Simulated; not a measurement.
# CH₇AlOSi₂: one molecule under many settings

How do the results and run time of CH₇AlOSi₂ respond when the settings are drawn wide?

Method: the settings change from run to run; program: unnamed code, Gaussian basis.

## (1) The relaxed structure

The structure was relaxed beforehand with PBE0-D4 in a triple-zeta def2 set.

SMILES `[CH2]1O[SiH2][SiH2][AlH]1`, 12 atoms, charge 0, spin multiplicity 1.

Atoms are counted from 1 here; the program's logs count them from 0.

Bond lengths: C1–O2 1.432 Å, C1–Al5 1.994 Å, C1–H6 1.101 Å, C1–H7 1.096 Å, O2–Si3 1.657 Å, Si3–Si4 2.349 Å, Si3–H8 1.484 Å, Si3–H9 1.496 Å, Si4–Al5 2.443 Å, Si4–H10 1.488 Å, Si4–H11 1.490 Å, Al5–H12 1.588 Å. Angles: O2–C1–Al5 110.9°, O2–C1–H6 109.9°, O2–C1–H7 107.0°, Al5–C1–H6 111.9°, Al5–C1–H7 111.8°, H6–C1–H7 105.2°, C1–O2–Si3 122.5°, O2–Si3–Si4 104.0°, O2–Si3–H8 105.6°, O2–Si3–H9 110.7°, Si4–Si3–H8 117.9°, Si4–Si3–H9 109.4°, H8–Si3–H9 109.0°, Si3–Si4–Al5 86.4°, Si3–Si4–H10 114.8°, Si3–Si4–H11 112.1°, Al5–Si4–H10 117.3°, Al5–Si4–H11 115.0° and more.

## (2) B3LYP/def2-SVP

Set apart from the defaults: D4 dispersion.

Contents of in.yaml:

```yaml
crystal:
  periodic: [false, false, false]
  atoms:
    - {symbol: C, position_ang: [-0.941394, 1.271493, 0.581992]}
    - {symbol: O, position_ang: [-0.760549, 0.075631, 1.348458]}
    - {symbol: Si, position_ang: [0.548922, -0.919879, 1.148863]}
    - {symbol: Si, position_ang: [0.733391, -1.152860, -1.180799]}
    - {symbol: Al, position_ang: [-0.472011, 0.966777, -1.332120]}
    - {symbol: H, position_ang: [-0.353257, 2.090972, 1.023095]}
    - {symbol: H, position_ang: [-1.988591, 1.573367, 0.701027]}
    - {symbol: H, position_ang: [0.252554, -2.134851, 1.947366]}
    - {symbol: H, position_ang: [1.788761, -0.276943, 1.683655]}
    - {symbol: H, position_ang: [2.128325, -1.181783, -1.697743]}
    - {symbol: H, position_ang: [-0.014079, -2.338725, -1.685600]}
    - {symbol: H, position_ang: [-0.845071, 1.971500, -2.504095]}
basis:
  gaussian: {orbitals: def2-SVP}
hamiltonian: {xc: {name: B3LYP}, dispersion: d4}
output: {forces: true}
```

On the command line:

```console
$ dft run in.yaml --threads 4 --pin off --events-out ev --progress --plain --max-ram 10444MiB
```

Output:

```text
Functional definition: B3LYP
  name "B3LYP"
  cite "Stephens, Devlin, Chabalowski & Frisch, J. Phys. Chem. 98, 11623 (1994) doi:10.1021/j100096a001"
  cite "Becke, Phys. Rev. A 38, 3098 (1988) doi:10.1103/PhysRevA.38.3098"
  cite "Lee, Yang & Parr, Phys. Rev. B 37, 785 (1988) doi:10.1103/PhysRevB.37.785"
  cite "Vosko, Wilk & Nusair, Can. J. Phys. 58, 1200 (1980) doi:10.1139/p80-159"
  parameter a0 = 0.2
  parameter ax = 0.72
  parameter ac = 0.81
  exchange = (1 - a0 - ax)*slater_x + ax*b88_x + a0*exact_x
  correlation = (1 - ac)*vwn_rpa_c + ac*lyp_c
1130 factors; integrals over basis functions are off by at most 1.2e-3 eV
mean field evaluation 1: about -25536.5858 eV, gradient 5.0e1 eV
mean field evaluation 2: about -25503.2557 eV, gradient 1.3e2 eV
mean field evaluation 4: about -25542.1780 eV, gradient 8.9e0 eV
mean field evaluation 8: about -25542.4323 eV, gradient 5.4e-1 eV
mean field evaluation 16: about -25542.4333 eV, gradient 5.9e-5 eV
mean field -25542.43327916 eV, -938.6671097260 hartree, gradient 5.9e-5 eV, S^2 0.000000; 0 other end points of the search recorded, 0 dependent functions left out
the calculation of the forces begins
reference -25542.43358227 eV, -938.6671208652 hartree; 31, 31 occupied and 86, 86 virtual orbitals, 1130 factors
Total energy: -25542.96144476 eV, -938.6865194540 hartree
Atom 0 at    -0.941394     1.271493     0.581992 Å, force     0.014824    -0.175875    -0.055858 eV/Å
Atom 1 at    -0.760549     0.075631     1.348458 Å, force    -0.502451     0.296308     0.047888 eV/Å
Atom 2 at     0.548922    -0.919879     1.148863 Å, force     0.509724    -0.502092     0.170257 eV/Å
Atom 3 at     0.733391    -1.152860    -1.180799 Å, force    -0.001583     0.031595    -0.079633 eV/Å
Atom 4 at    -0.472011     0.966777    -1.332120 Å, force    -0.043726     0.055719    -0.214806 eV/Å
Atom 5 at    -0.353257     2.090972     1.023095 Å, force     0.152899     0.278988     0.121174 eV/Å
Atom 6 at    -1.988591     1.573367     0.701027 Å, force    -0.291550     0.154751     0.007802 eV/Å
Atom 7 at     0.252554    -2.134851     1.947366 Å, force     0.018931    -0.090845     0.023392 eV/Å
Atom 8 at     1.788761    -0.276943     1.683655 Å, force     0.101926     0.029372     0.025349 eV/Å
Atom 9 at     2.128325    -1.181783    -1.697743 Å, force     0.086186    -0.003111    -0.031780 eV/Å
Atom 10 at    -0.014079    -2.338725    -1.685600 Å, force    -0.048784    -0.070008    -0.030489 eV/Å
Atom 11 at    -0.845071     1.971500    -2.504095 Å, force     0.003603    -0.004803     0.016703 eV/Å
Dipole moment:    -0.007965     0.207565    -0.209397 e Å
```

It took 3.2 s on 4 threads of Intel Xeon Platinum 8175M at 2.50GHz, shared host.

Largest force 0.735 eV/Å, dipole 1.42 D.

## (3) LC-wPBE/6-31++G**

This run has atoms shaken by 0.08 Å, a grid of angular degree 23.

Contents of in.yaml:

```yaml
crystal:
  periodic: [false, false, false]
  atoms:
    - {symbol: C, position_ang: [-1.014680, 1.378609, 0.599092]}
    - {symbol: O, position_ang: [-0.801956, 0.058793, 1.393563]}
    - {symbol: Si, position_ang: [0.690672, -0.835835, 1.246511]}
    - {symbol: Si, position_ang: [0.565692, -1.107647, -1.258123]}
    - {symbol: Al, position_ang: [-0.471537, 0.982924, -1.259235]}
    - {symbol: H, position_ang: [-0.374846, 2.101960, 0.989437]}
    - {symbol: H, position_ang: [-1.885183, 1.423999, 0.665421]}
    - {symbol: H, position_ang: [0.137586, -2.151467, 2.020936]}
    - {symbol: H, position_ang: [1.738698, -0.370535, 1.644138]}
    - {symbol: H, position_ang: [2.161603, -0.948955, -1.766206]}
    - {symbol: H, position_ang: [-0.041140, -2.360015, -1.620921]}
    - {symbol: H, position_ang: [-0.815719, 2.069621, -2.583268]}
basis:
  gaussian: {orbitals: "6-31++G**", final_grid: {core_spheres: 8, valence_spheres: 7, degree: 23}}
hamiltonian: {xc: {name: LC-wPBE}}
```

Same command.

Output:

```text
Functional definition: LC-wPBE
  name "LC-wPBE"
  cite "Vydrov & Scuseria, J. Chem. Phys. 125, 234109 (2006) doi:10.1063/1.2409292"
  cite "Heyd & Scuseria, J. Chem. Phys. 120, 7274 (2004) doi:10.1063/1.1668634"
  cite "Ernzerhof & Perdew, J. Chem. Phys. 109, 3313 (1998) doi:10.1063/1.476928"
  cite "Perdew, Burke & Ernzerhof, Phys. Rev. Lett. 77, 3865 (1996) doi:10.1103/PhysRevLett.77.3865"
  parent pbe
  parameter omega = 0.4/bohr
  exchange = pbe_x_sr(omega) + exact_x_lr(omega)
  correlation = pbe_c
1473 factors; their error is unknown
556 factors; integrals over basis functions are off by at most 2.4e-5 eV
mean field evaluation 1: about -25530.3597 eV, gradient 5.0e1 eV
mean field evaluation 2: about -25529.4251 eV, gradient 6.0e1 eV
mean field evaluation 4: about -25536.2510 eV, gradient 3.2e0 eV
mean field evaluation 8: about -25536.2814 eV, gradient 1.0e-1 eV
mean field evaluation 16: about -25536.1935 eV, gradient 1.5e-4 eV
mean field -25536.19350542 eV, -938.4378022707 hartree, gradient 3.8e-5 eV, S^2 0.000000; 0 other end points of the search recorded, 0 dependent functions left out
reference -25536.19350544 eV, -938.4378022713 hartree; 31, 31 occupied and 118, 118 virtual orbitals, 1473 factors
Total energy: -25536.19350544 eV, -938.4378022713 hartree
```

Wall time 2.5 s (4 threads of Intel Xeon Platinum 8175M at 2.50GHz, shared host).

## (4) wB97/cc-pVTZ-DK

This run has density fitting with def2-universal-jkfit.

Contents of in.yaml:

```yaml
crystal:
  periodic: [false, false, false]
  atoms:
    - {symbol: C, position_ang: [-0.941394, 1.271493, 0.581992]}
    - {symbol: O, position_ang: [-0.760549, 0.075631, 1.348458]}
    - {symbol: Si, position_ang: [0.548922, -0.919879, 1.148863]}
    - {symbol: Si, position_ang: [0.733391, -1.152860, -1.180799]}
    - {symbol: Al, position_ang: [-0.472011, 0.966777, -1.332120]}
    - {symbol: H, position_ang: [-0.353257, 2.090972, 1.023095]}
    - {symbol: H, position_ang: [-1.988591, 1.573367, 0.701027]}
    - {symbol: H, position_ang: [0.252554, -2.134851, 1.947366]}
    - {symbol: H, position_ang: [1.788761, -0.276943, 1.683655]}
    - {symbol: H, position_ang: [2.128325, -1.181783, -1.697743]}
    - {symbol: H, position_ang: [-0.014079, -2.338725, -1.685600]}
    - {symbol: H, position_ang: [-0.845071, 1.971500, -2.504095]}
basis:
  gaussian: {orbitals: cc-pVTZ-DK, fitting: {mean_field: def2-universal-jkfit}}
hamiltonian: {xc: {name: wB97}}
output: {forces: true}
```

The command is unchanged.

Output:

```text
Functional definition: wB97
  name "wB97"
  cite "Chai & Head-Gordon, J. Chem. Phys. 128, 084106 (2008) doi:10.1063/1.2834918"
  cite "Becke, J. Chem. Phys. 107, 8554 (1997) doi:10.1063/1.475007"
  parameter omega = 0.4/bohr
  parameter cx1 = 1.13116
  parameter cx2 = -2.74915
  parameter cx3 = 12.0900
  parameter cx4 = -5.71642
  parameter css1 = -2.55352
  parameter css2 = 11.8926
  parameter css3 = -26.9452
  parameter css4 = 17.0927
  parameter cos1 = 3.99051
  parameter cos2 = -17.0066
  parameter cos3 = 1.07292
  parameter cos4 = 8.88211
  # The coefficients of nought are those of the uniform gas.
  exchange = spin_sum(e_x_unif_sr(omega)*poly(b97_u_x, 1, cx1, cx2, cx3, cx4)) + exact_x_lr(omega)
  correlation = spin_sum(e_c_pw_same_spin*poly(b97_u_same, 1, css1, css2, css3, css4))
      + integral(e_c_pw_opposite_spin*poly(b97_u_opposite, 1, cos1, cos2, cos3, cos4))
662 factors; integrals over basis functions are off by at most 1.1e0 eV
662 factors; integrals over basis functions are off by at most 1.2e-4 eV
mean field evaluation 1: about -25594.0124 eV, gradient 4.4e1 eV
mean field evaluation 2: about -25593.7864 eV, gradient 5.0e1 eV
mean field evaluation 4: about -25598.0881 eV, gradient 2.4e0 eV
mean field evaluation 8: about -25598.1098 eV, gradient 3.2e-2 eV
mean field evaluation 16: about -25598.1098 eV, gradient 2.3e-5 eV
mean field -25598.10978957 eV, -940.7131837446 hartree, gradient 2.3e-5 eV, S^2 0.000000; 0 other end points of the search recorded, 0 dependent functions left out
the calculation of the forces begins
reference -25598.10977523 eV, -940.7131832176 hartree; 31, 31 occupied and 229, 229 virtual orbitals, 662 factors
Total energy: -25598.10977523 eV, -940.7131832176 hartree
Relativity: scalar
Atom 0 at    -0.941394     1.271493     0.581992 Å, force    -0.066947     0.262016    -0.165370 eV/Å
Atom 1 at    -0.760549     0.075631     1.348458 Å, force    -0.191427    -0.007664     0.126381 eV/Å
Atom 2 at     0.548922    -0.919879     1.148863 Å, force     0.257966    -0.262129     0.045935 eV/Å
Atom 3 at     0.733391    -1.152860    -1.180799 Å, force    -0.018351     0.020155    -0.027196 eV/Å
Atom 4 at    -0.472011     0.966777    -1.332120 Å, force    -0.010911     0.006321    -0.075380 eV/Å
Atom 5 at    -0.353257     2.090972     1.023095 Å, force    -0.026040    -0.021596     0.019484 eV/Å
Atom 6 at    -1.988591     1.573367     0.701027 Å, force     0.034101     0.009806     0.014157 eV/Å
Atom 7 at     0.252554    -2.134851     1.947366 Å, force     0.030964     0.024809    -0.032341 eV/Å
Atom 8 at     1.788761    -0.276943     1.683655 Å, force    -0.017703    -0.007637    -0.011388 eV/Å
Atom 9 at     2.128325    -1.181783    -1.697743 Å, force    -0.031815    -0.003449     0.024054 eV/Å
Atom 10 at    -0.014079    -2.338725    -1.685600 Å, force     0.018610     0.036554     0.015508 eV/Å
Atom 11 at    -0.845071     1.971500    -2.504095 Å, force     0.021555    -0.057186     0.066155 eV/Å
Dipole moment:    -0.001365     0.198470    -0.212984 e Å
```

Wall time 12 s (4 threads of Intel Xeon Platinum 8175M at 2.50GHz, shared host); peak memory 0.77 GiB.

Largest force 0.371 eV/Å, dipole 1.40 D.

## (5) r2SCAN50/cc-pVDZ

Set apart from the defaults: unrestricted orbitals, atoms shaken by 0.03 Å, finite nuclei, D4 dispersion, the search for lower states set to off.

Contents of in.yaml:

```yaml
crystal:
  periodic: [false, false, false]
  atoms:
    - {symbol: C, position_ang: [-0.910111, 1.226080, 0.577899]}
    - {symbol: O, position_ang: [-0.766922, 0.082852, 1.332242]}
    - {symbol: Si, position_ang: [0.602993, -0.878910, 1.054303]}
    - {symbol: Si, position_ang: [0.685378, -1.207458, -1.168020]}
    - {symbol: Al, position_ang: [-0.409705, 1.021988, -1.337933]}
    - {symbol: H, position_ang: [-0.319856, 2.055512, 1.053773]}
    - {symbol: H, position_ang: [-1.982123, 1.564131, 0.743915]}
    - {symbol: H, position_ang: [0.260178, -2.130060, 1.959872]}
    - {symbol: H, position_ang: [1.735661, -0.266046, 1.689081]}
    - {symbol: H, position_ang: [2.140165, -1.167061, -1.679392]}
    - {symbol: H, position_ang: [0.007388, -2.291444, -1.694186]}
    - {symbol: H, position_ang: [-0.865473, 1.948465, -2.516105]}
basis:
  gaussian: {orbitals: cc-pVDZ, nuclear_model: gaussian}
magnetization: {spin_polarized: true, initial_magnetization: 0}
hamiltonian: {xc: {name: r2SCAN50}, dispersion: d4}
scf: {lower_state_search: off}
output: {forces: true}
```

Launched as before.

Output:

```text
Functional definition: r2SCAN50
  name "r2SCAN50"
  cite "Bursch, Neugebauer, Ehlert & Grimme, J. Chem. Phys. 156, 134105 (2022) doi:10.1063/5.0086040"
  cite "Furness, Kaplan, Ning, Perdew & Sun, J. Phys. Chem. Lett. 11, 8208 (2020) doi:10.1021/acs.jpclett.0c02405"
  cite "Furness, Kaplan, Ning, Perdew & Sun, J. Phys. Chem. Lett. 11, 9248 (2020) doi:10.1021/acs.jpclett.0c03077"
  parent r2scan
  parameter a = 0.5
  parameter k0 = 0.174
  parameter k1 = 0.065
  parameter a1 = 4.9479
  exchange = (1 - a)*r2scan_x(k0 = k0, k1 = k1, a1 = a1) + a*exact_x
  correlation = r2scan_c
these checks for a lower state are left out or cut short: stability, starts, cluster_reference, orbital_swaps, neighbouring_geometries, increment
1107 factors; integrals over basis functions are off by at most 1.0e-3 eV
mean field evaluation 1: about -25541.2548 eV, gradient 2.6e1 eV
mean field evaluation 2: about -25540.1076 eV, gradient 3.2e1 eV
mean field evaluation 4: about -25544.3766 eV, gradient 1.4e0 eV
mean field evaluation 8: about -25544.4491 eV, gradient 2.0e-2 eV
mean field evaluation 16: about -25544.4491 eV, gradient 2.6e-5 eV
mean field -25544.44913172 eV, -938.7411909412 hartree, gradient 8.2e-6 eV, S^2 0.000000; 0 other end points of the search recorded, 0 dependent functions left out
the calculation of the forces begins
reference -25544.44914173 eV, -938.7411913092 hartree; 31, 31 occupied and 86, 86 virtual orbitals, 1107 factors
Total energy: -25544.55502755 eV, -938.7450825411 hartree
Atom 0 at    -0.910111     1.226080     0.577899 Å, force    -1.123922     2.253517     0.401633 eV/Å
Atom 1 at    -0.766922     0.082852     1.332242 Å, force     0.646969    -1.286346     0.094039 eV/Å
Atom 2 at     0.602993    -0.878910     1.054303 Å, force    -1.808749    -2.085633     2.348895 eV/Å
Atom 3 at     0.685378    -1.207458    -1.168020 Å, force     2.288800     2.442374    -0.660318 eV/Å
Atom 4 at    -0.409705     1.021988    -1.337933 Å, force    -0.314529    -0.696947     0.103390 eV/Å
Atom 5 at    -0.319856     2.055512     1.053773 Å, force    -0.286551    -0.268289    -0.337959 eV/Å
Atom 6 at    -1.982123     1.564131     0.743915 Å, force     1.053271    -0.154224    -0.526836 eV/Å
Atom 7 at     0.260178    -2.130060     1.959872 Å, force     0.417168     0.987540    -0.921578 eV/Å
Atom 8 at     1.735661    -0.266046     1.689081 Å, force     1.043441     0.605582     0.126498 eV/Å
Atom 9 at     2.140165    -1.167061    -1.679392 Å, force    -0.803222    -0.114620     0.259307 eV/Å
Atom 10 at     0.007388    -2.291444    -1.694186 Å, force    -1.191213    -1.896866    -0.749991 eV/Å
Atom 11 at    -0.865473     1.948465    -2.516105 Å, force     0.078536     0.213913    -0.137080 eV/Å
Dipole moment:     0.102103     0.245306    -0.332343 e Å
Checks for a lower state left out: stability, starts, cluster_reference, orbital_swaps, neighbouring_geometries, increment
```

It took 6.5 s on 4 threads of Intel Xeon Platinum 8175M at 2.50GHz, shared host.

Largest force 3.625 eV/Å, dipole 2.04 D, ⟨S²⟩ 0.000.

## (6) LC-wPBE/cc-pVTZ-DK

Set apart from the defaults: atoms shaken by 0.03 Å.

Contents of in.yaml:

```yaml
crystal:
  periodic: [false, false, false]
  atoms:
    - {symbol: C, position_ang: [-0.933398, 1.227455, 0.566662]}
    - {symbol: O, position_ang: [-0.774755, 0.085385, 1.343608]}
    - {symbol: Si, position_ang: [0.544615, -0.920863, 1.185325]}
    - {symbol: Si, position_ang: [0.727116, -1.186793, -1.170186]}
    - {symbol: Al, position_ang: [-0.472522, 0.996581, -1.338201]}
    - {symbol: H, position_ang: [-0.379128, 2.094642, 1.040723]}
    - {symbol: H, position_ang: [-1.953186, 1.570145, 0.752217]}
    - {symbol: H, position_ang: [0.251081, -2.141709, 1.962686]}
    - {symbol: H, position_ang: [1.702925, -0.277114, 1.679922]}
    - {symbol: H, position_ang: [2.152820, -1.170788, -1.664982]}
    - {symbol: H, position_ang: [-0.043208, -2.325905, -1.645698]}
    - {symbol: H, position_ang: [-0.884305, 1.939039, -2.473252]}
basis:
  gaussian: {orbitals: cc-pVTZ-DK}
hamiltonian: {xc: {name: LC-wPBE}}
output: {forces: true}
```

Launched as before.

Output:

```text
Functional definition: LC-wPBE
  name "LC-wPBE"
  cite "Vydrov & Scuseria, J. Chem. Phys. 125, 234109 (2006) doi:10.1063/1.2409292"
  cite "Heyd & Scuseria, J. Chem. Phys. 120, 7274 (2004) doi:10.1063/1.1668634"
  cite "Ernzerhof & Perdew, J. Chem. Phys. 109, 3313 (1998) doi:10.1063/1.476928"
  cite "Perdew, Burke & Ernzerhof, Phys. Rev. Lett. 77, 3865 (1996) doi:10.1103/PhysRevLett.77.3865"
  parent pbe
  parameter omega = 0.4/bohr
  exchange = pbe_x_sr(omega) + exact_x_lr(omega)
  correlation = pbe_c
1560 factors; their error is unknown
549 factors; integrals over basis functions are off by at most 3.1e-5 eV
mean field evaluation 1: about -25585.6330 eV, gradient 4.6e1 eV
mean field evaluation 2: about -25585.2210 eV, gradient 5.3e1 eV
mean field evaluation 4: about -25589.9998 eV, gradient 2.6e0 eV
mean field evaluation 8: about -25590.0175 eV, gradient 1.1e-1 eV
mean field evaluation 16: about -25589.9482 eV, gradient 2.8e-4 eV
mean field -25589.94817047 eV, -940.4132497748 hartree, gradient 5.2e-5 eV, S^2 0.000000; 0 other end points of the search recorded, 0 dependent functions left out
the calculation of the forces begins
reference -25589.94817047 eV, -940.4132497751 hartree; 31, 31 occupied and 229, 229 virtual orbitals, 1560 factors
Total energy: -25589.94817047 eV, -940.4132497751 hartree
Relativity: scalar
Atom 0 at    -0.933398     1.227455     0.566662 Å, force    -0.025022     2.111252     0.455079 eV/Å
Atom 1 at    -0.774755     0.085385     1.343608 Å, force     0.389311    -1.261090     0.588861 eV/Å
Atom 2 at     0.544615    -0.920863     1.185325 Å, force    -1.307008    -0.649602    -1.168208 eV/Å
Atom 3 at     0.727116    -1.186793    -1.170186 Å, force     0.420135     1.177471     0.458293 eV/Å
Atom 4 at    -0.472522     0.996581    -1.338201 Å, force     0.348722    -1.148505     0.543301 eV/Å
Atom 5 at    -0.379128     2.094642     1.040723 Å, force    -0.086173    -0.695321    -0.508332 eV/Å
Atom 6 at    -1.953186     1.570145     0.752217 Å, force    -0.294976    -0.025022    -0.379206 eV/Å
Atom 7 at     0.251081    -2.141709     1.962686 Å, force    -0.022154    -0.017039     0.104589 eV/Å
Atom 8 at     1.702925    -0.277114     1.679922 Å, force     1.324820     0.668802     0.617609 eV/Å
Atom 9 at     2.152820    -1.170788    -1.664982 Å, force    -0.418663    -0.164646     0.081723 eV/Å
Atom 10 at    -0.043208    -2.325905    -1.645698 Å, force    -0.181053    -0.505016    -0.256412 eV/Å
Atom 11 at    -0.884305     1.939039    -2.473252 Å, force    -0.147937     0.508717    -0.537296 eV/Å
Dipole moment:     0.023627     0.222310    -0.182447 e Å
```

It took 7.5 s on 4 threads of Intel Xeon Platinum 8175M at 2.50GHz, shared host.

Largest force 2.160 eV/Å, dipole 1.39 D.

[end of part 1 of 2]
